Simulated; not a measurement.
**N on Ga2Cu (001)**

This session takes Ga2Cu and sets out to compare the adsorption sites of N.

Program: an electronic-structure code. Level of theory: DFT PBEsol, scalar-relativistic, plane waves, PAW. These are calculated values, not measurements.

3 further runs of the same task are left out: 3 set aside as unsound or not needed.

### 1 The starting structure

The structure is tetragonal, space group P4mm (No. 99). Conventional cell: a = 2.804 Å, b = 2.804 Å, c = 25.996 Å, α = 90.00°, β = 90.00°, γ = 90.00°. Ga (site symmetry 4mm) is surrounded by 4 Cu at 2.56 Å and 4 Ga at 2.80 Å. Cu (site symmetry 4mm) has 8 Ga at 2.56 Å and 4 Cu at 2.80 Å as nearest neighbours. Ga (site symmetry 4mm) is surrounded by 5 Ga at 2.54 to 2.80 Å and 4 Cu at 2.56 Å. Ga (site symmetry 4mm) has 5 Ga at 2.54 to 2.80 Å and 4 Cu at 2.54 Å as nearest neighbours. Cu (site symmetry 4mm) has 8 Ga at 2.54 to 2.70 Å and 4 Cu at 2.80 Å as nearest neighbours. Around Ga (site symmetry 4mm) lie 4 Cu at 2.70 Å and 4 Ga at 2.80 Å.

Coordinates:

```cif
data_structure
_symmetry_space_group_name_H-M 'P 1'
_symmetry_Int_Tables_number 1
_cell_length_a 2.8041
_cell_length_b 2.8041
_cell_length_c 25.9959
_cell_angle_alpha 90.000
_cell_angle_beta 90.000
_cell_angle_gamma 90.000
_cell_volume 204.40
loop_
_atom_site_label
_atom_site_type_symbol
_atom_site_fract_x
_atom_site_fract_y
_atom_site_fract_z
_atom_site_occupancy
Ga1 Ga 0.50000 0.50000 0.32697 1
Cu1 Cu 0.00000 0.00000 0.38955 1
Ga2 Ga 0.50000 0.50000 0.45212 1
Ga3 Ga 0.50000 0.50000 0.54974 1
Cu2 Cu 0.00000 0.00000 0.61076 1
Ga4 Ga 0.50000 0.50000 0.68136 1
```

Planes are indexed in the bulk's conventional cell (P4/mmm (No. 123)), a = 2.804 Å, b = 2.804 Å, c = 5.743 Å, α = 90.00°, β = 90.00°, γ = 90.00°.

This (001) slab, 9.0 Å thick as cut, with 17 Å of vacuum; its outer planes are Ga (top) and Ga (bottom), was relaxed beforehand with its lower half held: -28149.8590 eV, work function 4.74 eV (top face), 4.76 eV (bottom face).

### 2 N put at a top (Ga) site

input.yaml

```yaml
crystal:
  lattice:
    - [2.8040580217, 0.0, 0.0]
    - [0.0, 2.8040580217, 0.0]
    - [0.0, 0.0, 27.9959422133]
  atoms:
    - { symbol: Ga, position: [0.5, 0.5, 0.3036154289] }
    - { symbol: Cu, position: [0.0, 0.0, 0.3617198599] }
    - { symbol: Ga, position: [0.5, 0.5, 0.4198242909] }
    - { symbol: Ga, position: [0.5, 0.5, 0.5104647315] }
    - { symbol: Cu, position: [0.0, 0.0, 0.5671241467] }
    - { symbol: Ga, position: [0.5, 0.5, 0.6326818554] }
    - { symbol: "N", position: [0.5, 0.5, 0.7019776121] }
basis:
  ecutwfc: 420
kpoints:
  mp_grid: { grid: [10, 10, 1] }
hamiltonian:
  xc: pbesol
scf:
  occupations: { method: gaussian, width: 0.1 }
output:
  forces: true
  eigenvalues: true
relax:
  adjacent_minimum: "off"
  f_tol: 0.03
  max_steps: 70
  constraints: [{ sites: [0, 1, 2] }]
efield:
  axis: 3
  dipole_correction: true
```

Standard output:

```text
Warning: RAYON_NUM_THREADS=1 ignored (pool sized by the plan → 1); use --threads N
Engine: dft, x86_64-unknown-linux-gnu
Pseudopotentials: kind: paw
Pseudopotential: Ga, paw, valence charge 13, recommended cutoff 420 eV (normal), Ga.paw
Pseudopotential: Cu, paw, valence charge 19, recommended cutoff 420 eV (normal), Cu.paw
Pseudopotential: N, paw, valence charge 5, recommended cutoff 420 eV (normal), N.paw
Functional definition: PBEsol
  exchange = pbesol_x
  correlation = pbesol_c
Crystal: 7 atoms, lattice volume = 220.125 Å³
Basis set: ecut = 420 eV, 4353 PW (Γ), exchange–correlation on 40×40×384 points (8 copies of the dense FFT grid, shifted against one another)
Bands: 57, of which v1, the nominal top of the filled ones, is band 48 counted from 1 (47 counted from 0)
Symmetry: 8 space group operations
Space group: P4mm (ITA 99), of the structure as read, at distance tolerance 6.0e-5 Å
k-points: 21 of 100
Non-local potential: Ga, projectors of the file, l = 0: 2, l = 1: 2, l = 2: 3, l = 3: 1
Non-local potential: Cu, projectors of the file, l = 0: 3, l = 1: 2, l = 2: 3, l = 3: 1
Non-local potential: N, projectors of the file, l = 0: 2, l = 1: 2, l = 2: 1
PAW form: soft (Blöchl's): semilocal exchange-correlation on the pseudo side does not see the compensation charge
PAW frozen core: Ga, regenerated for the run's functional, and the local potential with it (the file was generated under x = pbe(κ = 0.804, μ = 0.2195149727645171), c = pbe(β = 0.06672455060314922))
PAW frozen core: Cu, regenerated for the run's functional, and the local potential with it (the file was generated under x = pbe(κ = 0.804, μ = 0.2195149727645171), c = pbe(β = 0.06672455060314922))
PAW frozen core: N, regenerated for the run's functional, and the local potential with it (the file was generated under x = pbe(κ = 0.804, μ = 0.2195149727645171), c = pbe(β = 0.06672455060314922))
PAW one-centre angular grid: Ga, 590 points (default); XC on 64 Gauss nodes
PAW one-centre angular grid: Cu, 590 points (default); XC on 64 Gauss nodes
PAW one-centre angular grid: N, 110 points (default); XC on 64 Gauss nodes
Initial density: superposition of atomic densities (neutral atoms: chi_scale 0, normalization atom), corrected by the library's trained network
Initial wavefunctions: pseudopotential atomic-orbital guess
Functional: x = pbesol(κ = 0.804, μ = 0.12345679012345678), c = pbesol(β = 0.046)
SCF iter   1: F=—  HF=-28524.713491 eV  |F-HF|=—  |Δ(HF+E_count)|=         —  Δρ=1.80e-2  dr2=8.34e0  ethr=1.77e-3  p=-0.180 e·Å  D=-1.48e-1 V/Å  ΔV_dip=4.13 eV  dr2_dipole=4.75e0  V_vac-E_F(+/−)=8.42/4.28 eV  ⟨swp⟩=10.7  Hψ=5425  notcnv=0  defer=4
efield: sawtooth ramp at fractional position 0.9528 (placed from the atoms, in the widest stretch of the axis that holds none; the zero of the levels goes with the place), width 0.1000; the density the first Hamiltonian is built on has a dipole p = -0.180 e·Å; the dipole correction subtracts the counter field D = -1.48e-1 V/Å, which shifts the + side's vacuum level by +4.13 eV against the − side's; the planar-averaged density in the ramp window peaks in size at 1.9e-5 e/Å³
preconditioner: auto → LDOS  [metal: Δε(μ)=0.026 eV  Ē_g=13.230 eV  σ=0.100 eV  W_gap=0.14  n_scr=48 (ndim 8)  ℏωp=22.2 eV  f_vac=0.504  D(μ)=4.29/eV (n_scr^D=16)  β→1.0]
SCF iter   2: F=—  HF=-28524.647640 eV  |F-HF|=—  |Δ(HF+E_count)|=   6.59e-2  Δρ=1.74e-2  dr2=8.32e-1  ethr=1.77e-3  p=-0.151 e·Å  D=-1.24e-1 V/Å  ΔV_dip=3.47 eV  dr2_dipole=2.37e-1  V_vac-E_F(+/−)=8.17/4.70 eV  ⟨swp⟩=2.0  Hψ=1812  notcnv=0  defer=72
SCF iter   3: F=—  HF=-28524.565647 eV  |F-HF|=—  |Δ(HF+E_count)|=   8.20e-2  Δρ=3.79e-3  dr2=2.03e-1  ethr=8.76e-4  p=-0.150 e·Å  D=-1.24e-1 V/Å  ΔV_dip=3.46 eV  dr2_dipole=1.02e-1  V_vac-E_F(+/−)=8.16/4.70 eV  ⟨swp⟩=2.1  Hψ=1673  notcnv=0  defer=72
SCF iter   4: F=—  HF=-28524.560974 eV  |F-HF|=—  |Δ(HF+E_count)|=   4.67e-3  Δρ=1.82e-3  dr2=5.20e-3  ethr=2.14e-4  p=-0.149 e·Å  D=-1.22e-1 V/Å  ΔV_dip=3.42 eV  dr2_dipole=8.17e-5  V_vac-E_F(+/−)=8.18/4.76 eV  ⟨swp⟩=1.9  Hψ=2000  notcnv=0  defer=66
SCF iter   5: F=—  HF=-28524.562420 eV  |F-HF|=—  |Δ(HF+E_count)|=   1.45e-3  Δρ=8.56e-4  dr2=1.79e-3  ethr=5.47e-6  p=-0.149 e·Å  D=-1.23e-1 V/Å  ΔV_dip=3.43 eV  dr2_dipole=2.03e-4  V_vac-E_F(+/−)=8.19/4.76 eV  ⟨swp⟩=2.4  Hψ=1728  notcnv=0  defer=66
SCF iter   6: F=—  HF=-28524.563176 eV  |F-HF|=—  |Δ(HF+E_count)|=   7.56e-4  Δρ=5.32e-4  dr2=4.90e-4  ethr=1.89e-6  p=-0.149 e·Å  D=-1.23e-1 V/Å  ΔV_dip=3.44 eV  dr2_dipole=1.03e-5  V_vac-E_F(+/−)=8.19/4.76 eV  ⟨swp⟩=2.3  Hψ=2046  notcnv=0  defer=65
SCF iter   7: F=—  HF=-28524.563344 eV  |F-HF|=—  |Δ(HF+E_count)|=   1.69e-4  Δρ=1.70e-4  dr2=7.14e-5  ethr=5.16e-7  p=-0.149 e·Å  D=-1.23e-1 V/Å  ΔV_dip=3.44 eV  dr2_dipole=9.00e-6  V_vac-E_F(+/−)=8.20/4.76 eV  ⟨swp⟩=2.4  Hψ=1491  notcnv=0  defer=65
SCF iter   8: F=—  HF=-28524.563393 eV  |F-HF|=—  |Δ(HF+E_count)|=   4.87e-5  Δρ=1.43e-4  dr2=3.53e-5  ethr=2.37e-8  p=-0.150 e·Å  D=-1.23e-1 V/Å  ΔV_dip=3.45 eV  dr2_dipole=8.79e-7  V_vac-E_F(+/−)=8.20/4.76 eV  ⟨swp⟩=14.9  Hψ=6828  notcnv=0
SCF iter   9: F=-28524.563386 eV  HF=-28524.563389 eV  |F-HF|=3.36e-6  |Δ(HF+E_count)|=   3.83e-6  Δρ=4.07e-5  dr2=3.59e-6  ethr=2.37e-8  p=-0.150 e·Å  D=-1.23e-1 V/Å  ΔV_dip=3.45 eV  dr2_dipole=1.04e-7  V_vac-E_F(+/−)=8.21/4.76 eV  ⟨swp⟩=8.0  Hψ=5064  notcnv=0
SCF 1 converged in 9 iterations: F = -28524.563386 eV  dr2 = 3.59e-6
relax step   1: F+E_penalty+E_count = -28524.56338598 eV  Δ(F+E_penalty+E_count) = +0.000e0 eV  max|allowed force component| = 1.246e0 eV/Å  Δτ_max = 0.0000 Å  (9 SCF iters, dr2 threshold 2.25e-5 eV, accepted)
Initial density: handed on by an earlier stage of this run
Initial wavefunctions: those handed on with the density
iter 1 solved again at ethr=1.89e-3 eV; its pass at ethr=3.10e-3 eV (dr2=1.79e0 eV) is discarded
SCF iter   1: F=—  HF=-28524.723414 eV  |F-HF|=—  |Δ(HF+E_count)|=         —  Δρ=1.58e-2  dr2=1.82e0  ethr=1.89e-3  p=-0.150 e·Å  D=-1.23e-1 V/Å  ΔV_dip=3.45 eV  dr2_dipole=1.01e0  V_vac-E_F(+/−)=8.33/4.88 eV  ⟨swp⟩=1.0  Hψ=4504  notcnv=0  defer=49
efield: sawtooth ramp at fractional position 0.9528 (handed on by an earlier solve), width 0.1000; the density the first Hamiltonian is built on has a dipole p = -0.150 e·Å; the dipole correction subtracts the counter field D = -1.23e-1 V/Å, which shifts the + side's vacuum level by +3.45 eV against the − side's; the planar-averaged density in the ramp window peaks in size at 5.9e-6 e/Å³
preconditioner: auto → LDOS  [metal: Δε(μ)=0.061 eV  Ē_g=13.353 eV  σ=0.100 eV  W_gap=0.32  n_scr=48 (ndim 8)  ℏωp=22.2 eV  f_vac=0.509  D(μ)=2.40/eV (n_scr^D=12)  β→1.0]
SCF iter   2: F=—  HF=-28524.678378 eV  |F-HF|=—  |Δ(HF+E_count)|=   4.50e-2  Δρ=6.55e-3  dr2=4.33e-1  ethr=1.89e-3  p=-0.161 e·Å  D=-1.33e-1 V/Å  ΔV_dip=3.71 eV  dr2_dipole=2.22e-1  V_vac-E_F(+/−)=8.45/4.74 eV  ⟨swp⟩=2.1  Hψ=1506  notcnv=0  defer=49
SCF iter   3: F=—  HF=-28524.676323 eV  |F-HF|=—  |Δ(HF+E_count)|=   2.05e-3  Δρ=6.46e-3  dr2=6.70e-2  ethr=4.56e-4  p=-0.156 e·Å  D=-1.28e-1 V/Å  ΔV_dip=3.59 eV  dr2_dipole=6.41e-3  V_vac-E_F(+/−)=8.34/4.74 eV  ⟨swp⟩=2.3  Hψ=1828  notcnv=0  defer=62
SCF iter   4: F=—  HF=-28524.665363 eV  |F-HF|=—  |Δ(HF+E_count)|=   1.10e-2  Δρ=1.38e-3  dr2=5.40e-3  ethr=7.05e-5  p=-0.156 e·Å  D=-1.29e-1 V/Å  ΔV_dip=3.60 eV  dr2_dipole=1.73e-3  V_vac-E_F(+/−)=8.34/4.75 eV  ⟨swp⟩=3.0  Hψ=2282  notcnv=0  defer=62
SCF iter   5: F=—  HF=-28524.664869 eV  |F-HF|=—  |Δ(HF+E_count)|=   4.93e-4  Δρ=2.27e-4  dr2=1.85e-4  ethr=5.69e-6  p=-0.156 e·Å  D=-1.28e-1 V/Å  ΔV_dip=3.60 eV  dr2_dipole=2.30e-6  V_vac-E_F(+/−)=8.33/4.74 eV  ⟨swp⟩=2.6  Hψ=1525  notcnv=0  defer=62
SCF iter   6: F=—  HF=-28524.664915 eV  |F-HF|=—  |Δ(HF+E_count)|=   4.57e-5  Δρ=1.53e-4  dr2=6.83e-5  ethr=1.02e-7  p=-0.156 e·Å  D=-1.28e-1 V/Å  ΔV_dip=3.59 eV  dr2_dipole=1.38e-6  V_vac-E_F(+/−)=8.32/4.73 eV  ⟨swp⟩=12.3  Hψ=6619  notcnv=0
SCF iter   7: F=—  HF=-28524.664917 eV  |F-HF|=—  |Δ(HF+E_count)|=   1.70e-6  Δρ=1.16e-4  dr2=3.30e-5  ethr=7.19e-8  p=-0.156 e·Å  D=-1.28e-1 V/Å  ΔV_dip=3.59 eV  dr2_dipole=5.76e-9  V_vac-E_F(+/−)=8.32/4.73 eV  ⟨swp⟩=8.0  Hψ=4841  notcnv=0
SCF iter   8: F=-28524.664911 eV  HF=-28524.664913 eV  |F-HF|=2.27e-6  |Δ(HF+E_count)|=   3.48e-6  Δρ=1.89e-5  dr2=3.67e-6  ethr=3.47e-8  p=-0.156 e·Å  D=-1.28e-1 V/Å  ΔV_dip=3.59 eV  dr2_dipole=2.21e-6  V_vac-E_F(+/−)=8.32/4.73 eV  ⟨swp⟩=6.5  Hψ=4253  notcnv=0
SCF 2 converged in 8 iterations: F = -28524.664911 eV  dr2 = 3.67e-6
relax step   2: F+E_penalty+E_count = -28524.66491113 eV  Δ(F+E_penalty+E_count) = -1.015e-1 eV  max|allowed force component| = 6.735e-1 eV/Å  Δτ_max = 0.1925 Å  (8 SCF iters, dr2 threshold 9.71e-5 eV, accepted)
SCF iter   1: F=—  HF=-28524.710890 eV  |F-HF|=—  |Δ(HF+E_count)|=         —  Δρ=9.13e-3  dr2=1.06e0  ethr=2.81e-3  p=-0.156 e·Å  D=-1.28e-1 V/Å  ΔV_dip=3.59 eV  dr2_dipole=5.96e-1  V_vac-E_F(+/−)=8.42/4.84 eV  ⟨swp⟩=3.0  Hψ=1839  notcnv=0  defer=65
efield: sawtooth ramp at fractional position 0.9528 (handed on by an earlier solve), width 0.1000; the density the first Hamiltonian is built on has a dipole p = -0.156 e·Å; the dipole correction subtracts the counter field D = -1.28e-1 V/Å, which shifts the + side's vacuum level by +3.59 eV against the − side's; the planar-averaged density in the ramp window peaks in size at 7.7e-6 e/Å³
preconditioner: auto → LDOS  [metal: Δε(μ)=0.092 eV  Ē_g=13.390 eV  σ=0.100 eV  W_gap=0.48  n_scr=48 (ndim 8)  ℏωp=22.2 eV  f_vac=0.512  D(μ)=2.43/eV (n_scr^D=12)  β→1.0]
SCF iter   2: F=—  HF=-28524.688389 eV  |F-HF|=—  |Δ(HF+E_count)|=   2.25e-2  Δρ=2.71e-3  dr2=1.01e-1  ethr=1.12e-3  p=-0.162 e·Å  D=-1.33e-1 V/Å  ΔV_dip=3.73 eV  dr2_dipole=4.95e-2  V_vac-E_F(+/−)=8.46/4.73 eV  ⟨swp⟩=1.8  Hψ=1447  notcnv=0  defer=63
SCF iter   3: F=—  HF=-28524.687520 eV  |F-HF|=—  |Δ(HF+E_count)|=   8.69e-4  Δρ=1.47e-3  dr2=9.19e-3  ethr=1.06e-4  p=-0.161 e·Å  D=-1.32e-1 V/Å  ΔV_dip=3.70 eV  dr2_dipole=3.93e-3  V_vac-E_F(+/−)=8.43/4.73 eV  ⟨swp⟩=2.0  Hψ=1553  notcnv=0  defer=63
SCF iter   4: F=—  HF=-28524.687236 eV  |F-HF|=—  |Δ(HF+E_count)|=   2.84e-4  Δρ=1.09e-3  dr2=1.98e-3  ethr=9.67e-6  p=-0.161 e·Å  D=-1.32e-1 V/Å  ΔV_dip=3.70 eV  dr2_dipole=2.82e-4  V_vac-E_F(+/−)=8.43/4.72 eV  ⟨swp⟩=2.0  Hψ=1919  notcnv=0  defer=63
SCF iter   5: F=—  HF=-28524.686910 eV  |F-HF|=—  |Δ(HF+E_count)|=   3.26e-4  Δρ=1.26e-4  dr2=7.56e-5  ethr=2.09e-6  p=-0.161 e·Å  D=-1.32e-1 V/Å  ΔV_dip=3.70 eV  dr2_dipole=1.23e-5  V_vac-E_F(+/−)=8.42/4.72 eV  ⟨swp⟩=3.0  Hψ=1792  notcnv=0  defer=63
SCF iter   6: F=-28524.686939 eV  HF=-28524.686950 eV  |F-HF|=1.12e-5  |Δ(HF+E_count)|=   4.01e-5  Δρ=6.00e-5  dr2=1.65e-5  ethr=2.98e-8  p=-0.161 e·Å  D=-1.32e-1 V/Å  ΔV_dip=3.70 eV  dr2_dipole=3.66e-6  V_vac-E_F(+/−)=8.41/4.72 eV  ⟨swp⟩=14.8  Hψ=6683  notcnv=0
SCF 3 converged in 6 iterations: F = -28524.686939 eV  dr2 = 1.65e-5
relax step   3: F+E_penalty+E_count = -28524.68693880 eV  Δ(F+E_penalty+E_count) = -2.203e-2 eV  max|allowed force component| = 1.424e-1 eV/Å  Δτ_max = 0.0836 Å  (6 SCF iters, dr2 threshold 2.84e-5 eV, accepted)
[... 14 lines left out ...]
relax step   4: F+E_penalty+E_count = -28524.68761107 eV  Δ(F+E_penalty+E_count) = -6.723e-4 eV  max|allowed force component| = 1.039e-2 eV/Å  Δτ_max = 0.0143 Å  (9 SCF iters, dr2 threshold 1.27e-6 eV, accepted)
iter 1 solved again at ethr=1.05e-11 eV; its pass at ethr=3.10e-3 eV (dr2=9.98e-9 eV) is discarded
SCF iter   1: F=—  HF=-28524.687581 eV  |F-HF|=—  |Δ(HF+E_count)|=         —  Δρ=2.37e-6  dr2=1.03e-8  ethr=1.05e-11  p=-0.160 e·Å  D=-1.32e-1 V/Å  ΔV_dip=3.68 eV  dr2_dipole=1.23e-10  V_vac-E_F(+/−)=8.40/4.71 eV  ⟨swp⟩=1.4  Hψ=2951  notcnv=0
efield: sawtooth ramp at fractional position 0.9528 (handed on by an earlier solve), width 0.1000; the density the first Hamiltonian is built on has a dipole p = -0.160 e·Å; the dipole correction subtracts the counter field D = -1.32e-1 V/Å, which shifts the + side's vacuum level by +3.68 eV against the − side's; the planar-averaged density in the ramp window peaks in size at 6.8e-6 e/Å³
preconditioner: auto → LDOS  [metal: Δε(μ)=0.010 eV  Ē_g=13.388 eV  σ=0.100 eV  W_gap=0.06  n_scr=48 (ndim 8)  ℏωp=22.2 eV  f_vac=0.512  D(μ)=3.69/eV (n_scr^D=14)  β→1.0]
SCF iter   2: F=-28524.687611 eV  HF=-28524.687611 eV  |F-HF|=6.94e-8  |Δ(HF+E_count)|=   3.00e-5  Δρ=6.77e-6  dr2=6.50e-8  ethr=1.05e-11  p=-0.160 e·Å  D=-1.32e-1 V/Å  ΔV_dip=3.68 eV  dr2_dipole=3.20e-10  V_vac-E_F(+/−)=8.40/4.71 eV  ⟨swp⟩=6.1  Hψ=4583  notcnv=0
SCF 5 converged in 2 iterations: F = -28524.687611 eV  dr2 = 6.50e-8
relax step   5: F+E_penalty+E_count = -28524.68761101 eV  Δ(F+E_penalty+E_count) = +5.762e-8 eV  max|allowed force component| = 1.039e-2 eV/Å  Δτ_max = 0.0000 Å  (2 SCF iters, accepted)
SCF converged after 2 iterations
Free energy (F): -28524.687611 eV
Harris-Foulkes:  -28524.687611 eV  (|F-HF|=6.94e-8)
Internal energy: -28524.669151 eV  (E = F + TS)
E sigma→0 (E₀):  -28524.678381 eV
Entropy (-TS):   -0.018460 eV (-2.637 meV/atom)
Fermi energy:    1.738527 eV
Dipole field:    D = -0.131593 V/Å  (p = -0.160081 e·Å, saw-weighted, corrected)
Work function:   Φ+ = 8.3963 eV   Φ− = 4.7122 eV
Levels:          The Fermi level and band energies are counted from a zero that moves with the ramp; work functions are not
--- Per-component energies (eV) ---
  E_band       = -1902.178967
  E_kinetic    = 1182.261081
  E_local      = -180771.780927  (includes V_loc(G=0)·N_el)
  E_nonlocal   = 2527.982061
  E_hartree    = 89126.583149
  E_xc         = -510.041559
  E_vxc        = -536.607335  (∫ρ·V_xc dr)
  E_paw        = -11163.752147  (= ΣΔE_a)
  E_vpaw       = -2548.103987  (= ΣTr[D̂ρ^β])
  E_aug_tail   = 0.000003  (compensation charges beyond the density's cutoff)
  E_efield     = 0.010533  (sawtooth field / dipole correction)
  E_vefield    = -9.100112  (∫n·V_field dr)
  E_ewald      = 71080.176240
  E_core_change = 3.892414  (= ΣΔE_core)
  E_smearing   = -0.018460  (= −TS)
  E_closure    = 0.000000  (closes the sum)
  Σ components = -28524.687611   (vs F -28524.687611, Δ=0.00e0)
--- Forces (eV/Å), atoms counted from 1 ---
  atom   1  Ga    -0.00000000     0.00000000    -0.55850621
  atom   2  Cu     0.00000000     0.00000000     0.52488204
  atom   3  Ga     0.00000000     0.00000000     0.02915988
  atom   4  Ga    -0.00000000     0.00000000    -0.00338798
  atom   5  Cu     0.00000000     0.00000000     0.01039496
  atom   6  Ga     0.00000000     0.00000000    -0.00774624
  atom   7  N     -0.00000000     0.00000000     0.00518267
  max |Σ_I F_I| component: 2.09e-5 eV/Å
--- Band table (eV; the first three rows and the last of 21) ---
  k-point 0: bands = ["-111.4707", "-111.4308", "-69.0329", "-68.9606", "-68.9606", "-68.9583", "-68.9455", "-68.9455", "-13.5588", "-13.4954", "-13.4837", "-13.4585", "-13.3760", "-13.2566", "-13.1968", "-13.1968", "-13.1884", "-13.1794", "-13.0793", "-13.0643", "-13.0621", "-13.0621", "-13.0514", "-13.0514", "-12.9730", "-12.7736", "-12.7650", "-12.7650", "-11.5300", "-9.6486", "-8.9765", "-7.4483", "-6.1251", "-3.5979", "-2.7430", "-2.6423", "-2.6170", "-1.7754", "-1.7754", "-1.7538", "-1.7538", "-1.4194", "-1.4162", "-1.4053", "-0.3760", "0.7594", "2.7263", "2.7263", "4.2147", "6.0821", "7.0631", "7.9352", "8.6041", "8.6041", "9.2516", "9.2516", "9.6211"]
  k-point 1: bands = ["-111.4706", "-111.4307", "-69.0328", "-68.9623", "-68.9604", "-68.9582", "-68.9473", "-68.9454", "-13.5429", "-13.4838", "-13.4627", "-13.4383", "-13.3562", "-13.2411", "-13.2184", "-13.1953", "-13.1709", "-13.1581", "-13.0914", "-13.0812", "-13.0761", "-13.0657", "-13.0611", "-13.0496", "-12.9847", "-12.7853", "-12.7838", "-12.7633", "-11.4371", "-9.4531", "-8.7807", "-7.2794", "-5.9877", "-3.4625", "-2.6813", "-2.6043", "-2.5781", "-1.8681", "-1.7952", "-1.7630", "-1.7412", "-1.4665", "-1.4515", "-1.3369", "-0.2660", "0.9672", "2.3040", "2.7600", "4.3787", "6.2600", "6.6398", "7.2371", "7.3632", "8.1287", "8.7645", "8.8428", "9.4988"]
  k-point 2: bands = ["-111.4703", "-111.4304", "-69.0324", "-68.9670", "-68.9601", "-68.9578", "-68.9520", "-68.9450", "-13.5053", "-13.4683", "-13.3953", "-13.3910", "-13.3201", "-13.2738", "-13.1912", "-13.1868", "-13.1309", "-13.1227", "-13.1203", "-13.1057", "-13.1048", "-13.0972", "-13.0590", "-13.0456", "-13.0147", "-12.8313", "-12.8156", "-12.7596", "-11.1773", "-8.8672", "-8.1967", "-6.7784", "-5.5857", "-3.1089", "-2.5816", "-2.5089", "-2.4386", "-2.0399", "-1.8524", "-1.7311", "-1.7084", "-1.5859", "-1.5686", "-1.1598", "0.0134", "1.2094", "1.6267", "2.8491", "3.7520", "4.4196", "4.8426", "5.8547", "6.7967", "7.0109", "7.8264", "8.7324", "9.5329"]
  k-point 20: bands = ["-111.4684", "-111.4285", "-69.0298", "-68.9776", "-68.9776", "-68.9627", "-68.9627", "-68.9551", "-13.4226", "-13.3806", "-13.3682", "-13.3682", "-13.3381", "-13.3002", "-13.2561", "-13.2059", "-13.2059", "-13.1799", "-13.1799", "-13.0998", "-13.0376", "-12.9502", "-12.9383", "-12.9200", "-12.9171", "-12.9171", "-12.8445", "-12.6483", "-9.5574", "-3.9087", "-3.8101", "-2.8113", "-2.8113", "-2.7325", "-2.7325", "-1.7798", "-1.7472", "-1.0401", "-1.0341", "-0.5904", "-0.5904", "-0.1749", "-0.0645", "-0.0645", "0.2774", "0.8569", "0.8569", "1.9556", "2.8832", "2.9365", "2.9365", "3.9245", "4.1449", "4.1449", "4.1595", "4.4882", "5.5627"]
--- Relaxed structure (5 steps of the walk, 5 accepted, 0 SCFs on fresh bases) ---
  F+E_penalty+E_count = -28524.68761101 eV   max|allowed force component| = 1.039e-2 eV/Å
  atoms:
    - { symbol: Ga, position: [0.5, 0.5, 0.30361542889999993] }
    - { symbol: Cu, position: [0.0, 0.0, 0.3617198599] }
    - { symbol: Ga, position: [0.5, 0.5, 0.4198242909] }
    - { symbol: Ga, position: [0.5, 0.5, 0.5093293531504667] }
    - { symbol: Cu, position: [5.151275212966921e-35, 0.0, 0.5674871672430067] }
    - { symbol: Ga, position: [0.5, 0.5, 0.6265973357991148] }
    - { symbol: N, position: [0.5, 0.5, 0.6926253207939073] }
```

Wall time 2.4 min (1 thread of an x86-64 CPU, shared host); peak memory 0.61 GiB.

Step by step:

| step | energy from step 1 (eV/cell) | largest force component (eV/Å) |
| --- | --- | --- |
| 1 | 0.0000 | 1.2465 |
| 2 | -0.1015 | 0.6735 |
| 3 | -0.1236 | 0.1424 |
| 4 | -0.1242 | 0.0104 |
| 5 | -0.1242 | 0.0104 |

Step 1 is the start.

The cell repeats along c, and a dipole correction in the vacuum removes the field between the copies.

Atoms 1, 2, 3, counted from 1, stay fixed.

This gives work function 8.40 eV (top face), 4.71 eV (bottom face); dipole along +c -0.160 e·Å per cell.

(Continued in part 2 of 3.)
